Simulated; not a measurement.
# GaP: an internal coordinate against the cell, part 2 of 2

Aim: map the energy of GaP (P6_3mc, No. 186; 4 atoms in the cell) over two coordinates, and find its wells, ridges and stiffness.

DFT PBE, scalar-relativistic, plane waves, PAW.

### Step 9. Point (−0.286 Å, 20.86 Å³)

Contents of input.yaml:

```yaml
crystal:
  lattice:
    - [3.8814911334, 0.0, 0.0]
    - [-1.9407455667, 3.3614699261, 0.0]
    - [0.0, 0.0, 6.3942652649]
  atoms:
    - { symbol: Ga, position: [0.6666666667, 0.3333333333, 0.4552226901] }
    - { symbol: Ga, position: [0.3333333333, 0.6666666667, 0.9552226901] }
    - { symbol: P, position: [0.6666666667, 0.3333333333, 0.8740497316] }
    - { symbol: P, position: [0.3333333333, 0.6666666667, 0.3740497316] }
basis:
  ecutwfc: 420
kpoints:
  mp_grid: { grid: [9, 9, 4] }
hamiltonian:
  xc: pbe
  pseudopotentials: { kind: paw, paw: { folder: soft_1 } }
scf:
  occupations: { method: gaussian, width: 0.05 }
output:
  forces: true
  stress: true
  eigenvalues: true
```

Started as:

```bash
$ dft run input.yaml --threads 1 --pin off --max-ram 2048MiB --backend cpu --events-out ev --progress --plain --runs-dir out
```

Output, cut to the lines that bear on the results:

```text
[...]
SCF converged after 8 iterations
Free energy (F): -9078.563111 eV
[...]
E sigma→0 (E₀):  -9078.563109 eV
Entropy (-TS):   -0.000003 eV (-0.001 meV/atom)
Fermi energy:    7.382465 eV
[...]
--- Forces (eV/Å), atoms counted from 1 ---
  atom   1  Ga     0.00000000     0.00000000     1.48195224
  atom   2  Ga     0.00000000    -0.00000000     1.48195224
  atom   3  P     -0.00000000    -0.00000000    -1.48196407
  atom   4  P     -0.00000000     0.00000000    -1.48196407
[...]
--- Stress (GPa, compression-positive) ---
        4.442084       0.000000       0.000000
        0.000000       4.442084       0.000000
        0.000000       0.000000      -2.737773
  P = ⅓ Tr σ = 2.0488 GPa (20.488 kbar)
--- Band table (eV; the first three rows and the last of 36) ---
  k-point 0: bands = ["-8.0176", "-7.9435", "-7.9278", "-7.9278", "-7.9208", "-7.9208", "-7.8362", "-7.8362", "-7.8187", "-7.8187", "-5.6048", "-3.9562", "1.1879", "5.3999", "5.3999", "6.3455", "6.3455", "7.2830", "7.4820", "8.5183", "10.4801", "10.4801"]
[...]
```

Run time: 13 s. Hardware: 1 thread of Arm Neoverse N1, shared host; peak memory 0.32 GiB.

That is 132 meV/atom from the zero.

### Step 10. Point (0.000 Å, 21.83 Å³)

Contents of input.yaml:

```yaml
crystal:
  lattice:
    - [3.9409746949, 0.0, 0.0]
    - [-1.9704873474, 3.4129842014, 0.0]
    - [0.0, 0.0, 6.4922569021]
  atoms:
    - { symbol: Ga, position: [0.6666666667, 0.3333333333, 0.4999502684] }
    - { symbol: Ga, position: [0.3333333333, 0.6666666667, 0.9999502684] }
    - { symbol: P, position: [0.6666666667, 0.3333333333, 0.8740497316] }
    - { symbol: P, position: [0.3333333333, 0.6666666667, 0.3740497316] }
basis:
  ecutwfc: 420
kpoints:
  mp_grid: { grid: [9, 9, 4] }
hamiltonian:
  xc: pbe
  pseudopotentials: { kind: paw, paw: { folder: soft_1 } }
scf:
  occupations: { method: gaussian, width: 0.05 }
output:
  forces: true
  stress: true
  eigenvalues: true
```

Started as:

```bash
$ dft run input.yaml --threads 1 --pin off --max-ram 2048MiB --backend cpu --events-out ev --progress --plain --runs-dir out
```

Output, cut to the lines that bear on the results:

```text
[...]
SCF converged after 8 iterations
Free energy (F): -9079.052744 eV
[...]
E sigma→0 (E₀):  -9079.052744 eV
Fermi energy:    6.828708 eV
[...]
--- Forces (eV/Å), atoms counted from 1 ---
  atom   1  Ga    -0.00000000     0.00000000    -0.01312037
  atom   2  Ga    -0.00000000    -0.00000000    -0.01312037
  atom   3  P     -0.00000000    -0.00000000     0.01311152
  atom   4  P      0.00000000     0.00000000     0.01311152
[...]
--- Stress (GPa, compression-positive) ---
       -3.108794       0.000000       0.000000
        0.000000      -3.108794       0.000000
        0.000000       0.000000      -3.139074
  P = ⅓ Tr σ = -3.1189 GPa (-31.189 kbar)
--- Band table (eV; the first three rows and the last of 36) ---
  k-point 0: bands = ["-8.3334", "-8.2730", "-8.2696", "-8.2696", "-8.2582", "-8.2582", "-8.2025", "-8.2025", "-8.1869", "-8.1869", "-5.8019", "-3.9830", "-0.0766", "5.1201", "5.1201", "6.0869", "6.2417", "6.2417", "7.4142", "7.4732", "9.9266", "9.9266"]
[...]
```

Run time: 13 s. Hardware: 1 thread of Arm Neoverse N1, shared host; peak memory 0.32 GiB.

On the map this point reads 10 meV/atom.

### Step 11. The map

49 points were computed. Energies in meV/atom, from the relaxed crystal:

| volume per atom at fixed shape (Å³) ↓, shift of Ga1 along [0 0 1], its symmetry partners moved alike (measured in the relaxed cell) (Å) → | −0.286 | −0.191 | −0.095 | 0.000 | 0.095 | 0.191 | 0.286 |
| --- | --- | --- | --- | --- | --- | --- | --- |
| 23.78 | 177 | 126 | 89 | 76 | 96 | 159 | 280 |
| 22.80 | 147 | 91 | 51 | 36 | 57 | 126 | 256 |
| 21.83 | 130 | 70 | 26 | 10 | 32 | 106 | 248 |
| 20.86 | 132 | 67 | 19 | 0 | 23 | 103 | 258 |
| 19.88 | 157 | 86 | 33 | 12 | 37 | 124 | 292 |
| 18.91 | 213 | 134 | 76 | 52 | 79 | 173 | 357 |
| 17.94 | 307 | 221 | 156 | 130 | 157 | 260 | 462 |

The pressure (GPa) at each point:

```
volume per atom at fixed shape (Å³) ↓, shift of Ga1 along [0 0 1], its symmetry partners moved alike (measured in the relaxed cell) (Å) →  −0.286  −0.191  −0.095  0.000  0.095  0.191  0.286
                                                                                                                                    23.78    −5.9    −6.6    −7.1   −7.4   −7.2   −6.4   −4.8
                                                                                                                                    22.80    −3.9    −4.7    −5.3   −5.5   −5.4   −4.5   −2.7
                                                                                                                                    21.83    −1.3    −2.1    −2.8   −3.1   −2.9   −2.0    0.0
                                                                                                                                    20.86     2.0     1.1     0.4    0.0    0.2    1.3    3.5
                                                                                                                                    19.88     6.4     5.4     4.5    4.1    4.4    5.5    8.0
                                                                                                                                    18.91    12.0    10.8     9.9    9.4    9.7   11.0   13.7
                                                                                                                                    17.94    19.3    17.9    16.8   16.2   16.5   18.0   21.0
```

The largest force on an atom (eV/Å) at each point:

```
volume per atom at fixed shape (Å³) ↓, shift of Ga1 along [0 0 1], its symmetry partners moved alike (measured in the relaxed cell) (Å) →  −0.286  −0.191  −0.095  0.000  0.095  0.191  0.286
                                                                                                                                    23.78    1.10    0.91    0.53   0.03   0.80   1.80   3.08
                                                                                                                                    22.80    1.22    1.01    0.59   0.02   0.87   1.97   3.40
                                                                                                                                    21.83    1.34    1.11    0.66   0.01   0.94   2.17   3.76
                                                                                                                                    20.86    1.48    1.23    0.74   0.00   1.03   2.39   4.17
                                                                                                                                    19.88    1.64    1.37    0.83   0.02   1.12   2.65   4.63
                                                                                                                                    18.91    1.82    1.52    0.94   0.04   1.23   2.93   5.16
                                                                                                                                    17.94    2.03    1.71    1.07   0.06   1.36   3.26   5.76
```

### Step 12. Results

This closing draws on all 2 parts.

```
                       quantity                                                                                 value
                   lowest point                                                       (0.000 Å, 20.86 Å³), 0 meV/atom
         highest computed point                                    (0.286 Å, 17.94 Å³), 462 meV/atom above the lowest
                 pressure (GPa)   −7.4 at (0.000 Å, 23.78 Å³) to 21.0 at (0.286 Å, 17.94 Å³); 0.0 at the lowest point
largest force on an atom (eV/Å)  0.00 at (0.000 Å, 20.86 Å³) to 5.76 at (0.286 Å, 17.94 Å³); 0.00 at the lowest point
            time for all points                                                       11 min on 1 thread, shared host
```

What this shows: The lowest computed point is at (0.000 Å, 20.86 Å³), which is the relaxed crystal itself. The grid shows no other well, apart from its symmetry copies. The highest computed point, (0.286 Å, 17.94 Å³), lies 462 meV/atom above the lowest. Round the minimum the two coordinates are nearly uncoupled. The gap closes in part of the range.

These are semilocal Kohn-Sham gaps, which aren't the measured quantity. Such gaps usually fall short of the measured ones.
